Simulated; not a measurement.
# C₃H₅IO: single points with varied inputs

Aim: run C₃H₅IO under a spread of inputs, and see what each costs and gives.

Method: the settings change from run to run; program: unnamed code, Gaussian basis.

## (1) The molecule

The structure was relaxed beforehand with PBE0-D4 in a triple-zeta def2 set. I takes a core potential in def2 sets; no spin-orbit term is included.

SMILES `C/C(I)=C/O`, 10 atoms, charge 0, spin multiplicity 1.

Atoms are counted from 1 here; the program's logs count them from 0.

Bond lengths: C1–C2 1.486 Å, C1–H6 1.093 Å, C1–H7 1.094 Å, C1–H8 1.093 Å, C2–I3 2.097 Å, C2–C4 1.331 Å, C4–O5 1.339 Å, C4–H9 1.086 Å, O5–H10 0.970 Å. Angles: C2–C1–H6 111.7°, C2–C1–H7 109.5°, C2–C1–H8 111.7°, H6–C1–H7 108.1°, H6–C1–H8 107.5°, H7–C1–H8 108.1°, C1–C2–I3 116.7°, C1–C2–C4 125.3°, I3–C2–C4 118.0°, C2–C4–O5 128.5°, C2–C4–H9 119.4°, O5–C4–H9 112.1°, C4–O5–H10 108.6°.

Coordinates:

```
C    -0.53310   -1.26958    0.48573
C    -0.17188   -0.00803   -0.21108
I    -1.26799    0.46477   -1.93474
C     0.78386    0.83479    0.17178
O     1.16247    1.98347   -0.40379
H    -1.57324   -1.26161    0.82255
H     0.10749   -1.39943    1.36255
H    -0.40340   -2.14059   -0.16229
H     1.36602    0.61238    1.06149
H     0.61298    2.13243   -1.18931
```

## (2) r2SCAN50/def2-SVPD

Options: D3(BJ) dispersion.

Contents of in.yaml:

```yaml
crystal:
  periodic: [false, false, false]
  atoms:
    - {symbol: C, position_ang: [-0.533100, -1.269577, 0.485733]}
    - {symbol: C, position_ang: [-0.171875, -0.008034, -0.211080]}
    - {symbol: I, position_ang: [-1.267989, 0.464768, -1.934739]}
    - {symbol: C, position_ang: [0.783858, 0.834786, 0.171785]}
    - {symbol: O, position_ang: [1.162467, 1.983473, -0.403790]}
    - {symbol: H, position_ang: [-1.573241, -1.261613, 0.822554]}
    - {symbol: H, position_ang: [0.107488, -1.399426, 1.362546]}
    - {symbol: H, position_ang: [-0.403402, -2.140587, -0.162285]}
    - {symbol: H, position_ang: [1.366020, 0.612377, 1.061492]}
    - {symbol: H, position_ang: [0.612975, 2.132433, -1.189315]}
basis:
  gaussian: {orbitals: def2-SVPD}
hamiltonian: {xc: {name: r2SCAN50}, dispersion: d3bj}
output: {forces: true}
```

The run is started by

```
dft run in.yaml --threads 4 --pin off --events-out ev --progress --plain --max-ram 10444MiB
```

Output:

```text
Warning: the engine holds no damping parameters fitted to this dispersion correction and functional, so the run takes those fitted to r2scan50 beside the three-body term, which d3bj leaves out (hamiltonian.dispersion, under Limitations)
Functional definition: r2SCAN50
  name "r2SCAN50"
  cite "Bursch, Neugebauer, Ehlert & Grimme, J. Chem. Phys. 156, 134105 (2022) doi:10.1063/5.0086040"
  cite "Furness, Kaplan, Ning, Perdew & Sun, J. Phys. Chem. Lett. 11, 8208 (2020) doi:10.1021/acs.jpclett.0c02405"
  cite "Furness, Kaplan, Ning, Perdew & Sun, J. Phys. Chem. Lett. 11, 9248 (2020) doi:10.1021/acs.jpclett.0c03077"
  parent r2scan
  parameter a = 0.5
  parameter k0 = 0.174
  parameter k1 = 0.065
  parameter a1 = 4.9479
  exchange = (1 - a)*r2scan_x(k0 = k0, k1 = k1, a1 = a1) + a*exact_x
  correlation = r2scan_c
1665 factors; integrals over basis functions are off by at most 9.8e-4 eV
mean field evaluation 1: about -13329.9504 eV, gradient 4.1e1 eV
mean field evaluation 2: about -13330.7171 eV, gradient 3.7e1 eV
mean field evaluation 4: about -13333.6410 eV, gradient 1.6e0 eV
mean field evaluation 8: about -13333.8576 eV, gradient 3.0e-1 eV
mean field evaluation 16: about -13333.8578 eV, gradient 1.3e-4 eV
mean field -13333.85779026 eV, -490.0102357787 hartree, gradient 1.9e-5 eV, S^2 0.000000; 0 other end points of the search recorded, 0 dependent functions left out
the calculation of the forces begins
reference -13333.85780356 eV, -490.0102362673 hartree; 28, 28 occupied and 130, 130 virtual orbitals, 1665 factors
Total energy: -13333.94755438 eV, -490.0135345492 hartree
Atom 0 at    -0.533100    -1.269577     0.485733 Å, force     0.016434    -0.004832     0.024032 eV/Å
Atom 1 at    -0.171875    -0.008034    -0.211080 Å, force     0.184770     0.108766     0.122449 eV/Å
Atom 2 at    -1.267989     0.464768    -1.934739 Å, force    -0.044607    -0.017740    -0.037140 eV/Å
Atom 3 at     0.783858     0.834786     0.171785 Å, force     0.136385     0.328475    -0.132238 eV/Å
Atom 4 at     1.162467     1.983473    -0.403790 Å, force    -0.687374    -0.525112    -0.347363 eV/Å
Atom 5 at    -1.573241    -1.261613     0.822554 Å, force     0.079450     0.017851    -0.030196 eV/Å
Atom 6 at     0.107488    -1.399426     1.362546 Å, force    -0.057763     0.018662    -0.085288 eV/Å
Atom 7 at    -0.403402    -2.140587    -0.162285 Å, force    -0.001022     0.078402     0.037449 eV/Å
Atom 8 at     1.366020     0.612377     1.061492 Å, force    -0.062033    -0.015360    -0.059535 eV/Å
Atom 9 at     0.612975     2.132433    -1.189315 Å, force     0.435761     0.010889     0.507830 eV/Å
Dipole moment:    -0.038225    -0.221770     0.152493 e Å
```

Run time: 6 s. Hardware: 4 threads of Arm Neoverse V1, shared host.

Largest force 0.932 eV/Å, dipole 1.31 D.

## (3) PBE0/def2-TZVPD

This run has unrestricted orbitals, a grid of angular degree 23.

Changes to in.yaml since step 2:

```diff
@@ -14,4 +14,5 @@
 basis:
-  gaussian: {orbitals: def2-SVPD}
-hamiltonian: {xc: {name: r2SCAN50}, dispersion: d3bj}
+  gaussian: {orbitals: def2-TZVPD, final_grid: {core_spheres: 8, valence_spheres: 7, degree: 23}}
+magnetization: {spin_polarized: true, initial_magnetization: 0}
+hamiltonian: {xc: {name: PBE0}}
 output: {forces: true}
```

The command is unchanged.

Output:

```text
Functional definition: PBE0
  name "PBE0"
  cite "Adamo & Barone, J. Chem. Phys. 110, 6158 (1999) doi:10.1063/1.478522"
  cite "Perdew, Burke & Ernzerhof, Phys. Rev. Lett. 77, 3865 (1996) doi:10.1103/PhysRevLett.77.3865"
  parent pbe
  parameter a = 0.25
  parameter kappa = 0.804
  parameter beta = 0.06672455060314922
  exchange = (1 - a)*pbe_x(kappa = kappa, mu = beta*pi^2/3) + a*exact_x
  correlation = pbe_c(beta = beta)
1420 factors; their error is unknown
mean field evaluation 1: about -13326.6901 eV, gradient 4.6e1 eV
mean field evaluation 2: about -13316.2008 eV, gradient 6.5e1 eV
mean field evaluation 4: about -13336.2537 eV, gradient 4.2e0 eV
mean field evaluation 8: about -13336.5394 eV, gradient 6.0e-1 eV
mean field evaluation 16: about -13336.5401 eV, gradient 4.9e-4 eV
mean field -13336.54012170 eV, -490.1088096409 hartree, gradient 3.0e-5 eV, S^2 0.000000; 0 other end points of the search recorded, 0 dependent functions left out
the calculation of the forces begins
reference -13336.54015980 eV, -490.1088110411 hartree; 28, 28 occupied and 227, 227 virtual orbitals, 1420 factors
Total energy: -13336.54015980 eV, -490.1088110411 hartree
Atom 0 at    -0.533100    -1.269577     0.485733 Å, force    -0.002786     0.000906    -0.003937 eV/Å
Atom 1 at    -0.171875    -0.008034    -0.211080 Å, force    -0.001200     0.001167    -0.002389 eV/Å
Atom 2 at    -1.267989     0.464768    -1.934739 Å, force    -0.016399    -0.003753    -0.016130 eV/Å
Atom 3 at     0.783858     0.834786     0.171785 Å, force     0.015457    -0.016802     0.032420 eV/Å
Atom 4 at     1.162467     1.983473    -0.403790 Å, force    -0.002656     0.007913    -0.009950 eV/Å
Atom 5 at    -1.573241    -1.261613     0.822554 Å, force    -0.003513    -0.003770     0.005399 eV/Å
Atom 6 at     0.107488    -1.399426     1.362546 Å, force     0.000796    -0.006513     0.006741 eV/Å
Atom 7 at    -0.403402    -2.140587    -0.162285 Å, force     0.001077    -0.007124     0.001439 eV/Å
Atom 8 at     1.366020     0.612377     1.061492 Å, force     0.000953    -0.003404     0.004550 eV/Å
Atom 9 at     0.612975     2.132433    -1.189315 Å, force     0.008271     0.031380    -0.018143 eV/Å
Dipole moment:    -0.034800    -0.204141     0.140827 e Å
```

It took 7.5 s on 4 threads of Arm Neoverse V1, shared host; peak memory 0.89 GiB.

Largest force 0.040 eV/Å, dipole 1.20 D, ⟨S²⟩ 0.000.

## (4) RPBE/ANO-RCC-VTZP

Set apart from the defaults: charge +1, multiplicity 2, D3(BJ) with three-body dispersion.

Changes to in.yaml since step 3:

```diff
@@ -14,5 +14,6 @@
 basis:
-  gaussian: {orbitals: def2-TZVPD, final_grid: {core_spheres: 8, valence_spheres: 7, degree: 23}}
-magnetization: {spin_polarized: true, initial_magnetization: 0}
-hamiltonian: {xc: {name: PBE0}}
+  gaussian: {orbitals: ANO-RCC-VTZP}
+total_charge: 1
+magnetization: {spin_polarized: true, initial_magnetization: 1}
+hamiltonian: {xc: {name: RPBE}, dispersion: d3bjatm}
 output: {forces: true}
```

Same command.

Output:

```text
Functional definition: RPBE
  name "RPBE"
  cite "Hammer, Hansen & Nørskov, Phys. Rev. B 59, 7413 (1999) doi:10.1103/PhysRevB.59.7413"
  cite "Perdew, Burke & Ernzerhof, Phys. Rev. Lett. 77, 3865 (1996) doi:10.1103/PhysRevLett.77.3865"
  parameter kappa = 0.804
  parameter beta = 0.06672455060314922
  exchange = rpbe_x(kappa = kappa, mu = beta*pi^2/3)
  correlation = pbe_c(beta = beta)
1738 factors; their error is unknown
mean field evaluation 1: about -198801.0916 eV, gradient 1.1e2 eV
mean field evaluation 2: about -197676.3709 eV, gradient 3.9e2 eV
mean field evaluation 4: about -198848.1978 eV, gradient 5.2e1 eV
mean field evaluation 8: about -198860.9807 eV, gradient 1.7e0 eV
mean field evaluation 16: about -198860.9482 eV, gradient 9.4e-3 eV
mean field evaluation 32: about -198860.2561 eV, gradient 4.0e0 eV
mean field -198860.94820017 eV, -7308.0050535643 hartree, gradient 2.6e-5 eV, S^2 0.751587; 2 other end points of the search recorded, 0 dependent functions left out
the calculation of the forces begins
reference -198860.94825277 eV, -7308.0050554973 hartree; 42, 41 occupied and 216, 217 virtual orbitals, 1738 factors
Total energy: -198862.24869374 eV, -7308.0528458216 hartree
Relativity: scalar
Atom 0 at    -0.533100    -1.269577     0.485733 Å, force     0.376274     0.263430     0.212113 eV/Å
Atom 1 at    -0.171875    -0.008034    -0.211080 Å, force    -2.950136    -2.035822    -1.686684 eV/Å
Atom 2 at    -1.267989     0.464768    -1.934739 Å, force     0.347607    -0.080290     0.484475 eV/Å
Atom 3 at     0.783858     0.834786     0.171785 Å, force     2.611910     2.848537     0.558778 eV/Å
Atom 4 at     1.162467     1.983473    -0.403790 Å, force     0.028574    -1.150427     1.060864 eV/Å
Atom 5 at    -1.573241    -1.261613     0.822554 Å, force    -0.238488     0.054394    -0.036950 eV/Å
Atom 6 at     0.107488    -1.399426     1.362546 Å, force     0.096867    -0.039921     0.150641 eV/Å
Atom 7 at    -0.403402    -2.140587    -0.162285 Å, force    -0.020040    -0.109642    -0.220894 eV/Å
Atom 8 at     1.366020     0.612377     1.061492 Å, force     0.190015     0.014828     0.212813 eV/Å
Atom 9 at     0.612975     2.132433    -1.189315 Å, force    -0.442583     0.234913    -0.735156 eV/Å
Dipole moment:     0.338297    -0.193440     0.574354 e Å
```

Run time: 17 s. Hardware: 4 threads of Arm Neoverse V1, shared host; peak memory 0.75 GiB.

Largest force 3.961 eV/Å, ⟨S²⟩ 0.752.

## (5) wB97/def2-TZVP

Set apart from the defaults: a grid of angular degree 23, the search for lower states set to light.

Changes to in.yaml since step 4:

```diff
@@ -14,6 +14,5 @@
 basis:
-  gaussian: {orbitals: ANO-RCC-VTZP}
-total_charge: 1
-magnetization: {spin_polarized: true, initial_magnetization: 1}
-hamiltonian: {xc: {name: RPBE}, dispersion: d3bjatm}
+  gaussian: {orbitals: def2-TZVP, final_grid: {core_spheres: 8, valence_spheres: 7, degree: 23}}
+hamiltonian: {xc: {name: wB97}}
+scf: {lower_state_search: light}
 output: {forces: true}
```

Same command.

Output:

```text
Functional definition: wB97
  name "wB97"
  cite "Chai & Head-Gordon, J. Chem. Phys. 128, 084106 (2008) doi:10.1063/1.2834918"
  cite "Becke, J. Chem. Phys. 107, 8554 (1997) doi:10.1063/1.475007"
  parameter omega = 0.4/bohr
  parameter cx1 = 1.13116
  parameter cx2 = -2.74915
  parameter cx3 = 12.0900
  parameter cx4 = -5.71642
  parameter css1 = -2.55352
  parameter css2 = 11.8926
  parameter css3 = -26.9452
  parameter css4 = 17.0927
  parameter cos1 = 3.99051
  parameter cos2 = -17.0066
  parameter cos3 = 1.07292
  parameter cos4 = 8.88211
  # The coefficients of nought are those of the uniform gas.
  exchange = spin_sum(e_x_unif_sr(omega)*poly(b97_u_x, 1, cx1, cx2, cx3, cx4)) + exact_x_lr(omega)
  correlation = spin_sum(e_c_pw_same_spin*poly(b97_u_same, 1, css1, css2, css3, css4))
      + integral(e_c_pw_opposite_spin*poly(b97_u_opposite, 1, cos1, cos2, cos3, cos4))
1278 factors; their error is unknown
397 factors; integrals over basis functions are off by at most 5.3e-5 eV
mean field evaluation 1: about -13338.5066 eV, gradient 4.3e1 eV
mean field evaluation 2: about -13340.0047 eV, gradient 3.7e1 eV
mean field evaluation 4: about -13342.3039 eV, gradient 2.2e0 eV
mean field evaluation 8: about -13342.3153 eV, gradient 5.3e-2 eV
mean field evaluation 16: about -13342.2794 eV, gradient 2.7e-4 eV
mean field -13342.27936857 eV, -490.3197230730 hartree, gradient 7.7e-5 eV, S^2 0.000000; 0 other end points of the search recorded, 0 dependent functions left out
the calculation of the forces begins
reference -13342.27935989 eV, -490.3197227541 hartree; 28, 28 occupied and 176, 176 virtual orbitals, 1278 factors
Total energy: -13342.27935989 eV, -490.3197227541 hartree
Atom 0 at    -0.533100    -1.269577     0.485733 Å, force    -0.020812    -0.254684     0.202723 eV/Å
Atom 1 at    -0.171875    -0.008034    -0.211080 Å, force    -0.042097     0.371557    -0.381471 eV/Å
Atom 2 at    -1.267989     0.464768    -1.934739 Å, force     0.002599    -0.090253     0.083625 eV/Å
Atom 3 at     0.783858     0.834786     0.171785 Å, force    -0.091226    -0.412109     0.258469 eV/Å
Atom 4 at     1.162467     1.983473    -0.403790 Å, force     0.036023     0.301906    -0.226389 eV/Å
Atom 5 at    -1.573241    -1.261613     0.822554 Å, force    -0.014939     0.015130    -0.004266 eV/Å
Atom 6 at     0.107488    -1.399426     1.362546 Å, force    -0.000089    -0.020797     0.018438 eV/Å
Atom 7 at    -0.403402    -2.140587    -0.162285 Å, force     0.005024     0.000218    -0.021181 eV/Å
Atom 8 at     1.366020     0.612377     1.061492 Å, force     0.036795     0.000653     0.043521 eV/Å
Atom 9 at     0.612975     2.132433    -1.189315 Å, force     0.088722     0.088378     0.026529 eV/Å
Dipole moment:    -0.030923    -0.188262     0.131258 e Å
```

Wall time 2.4 s (4 threads of Arm Neoverse V1, shared host).

Largest force 0.534 eV/Å, dipole 1.11 D.

[end of part 1 of 2]
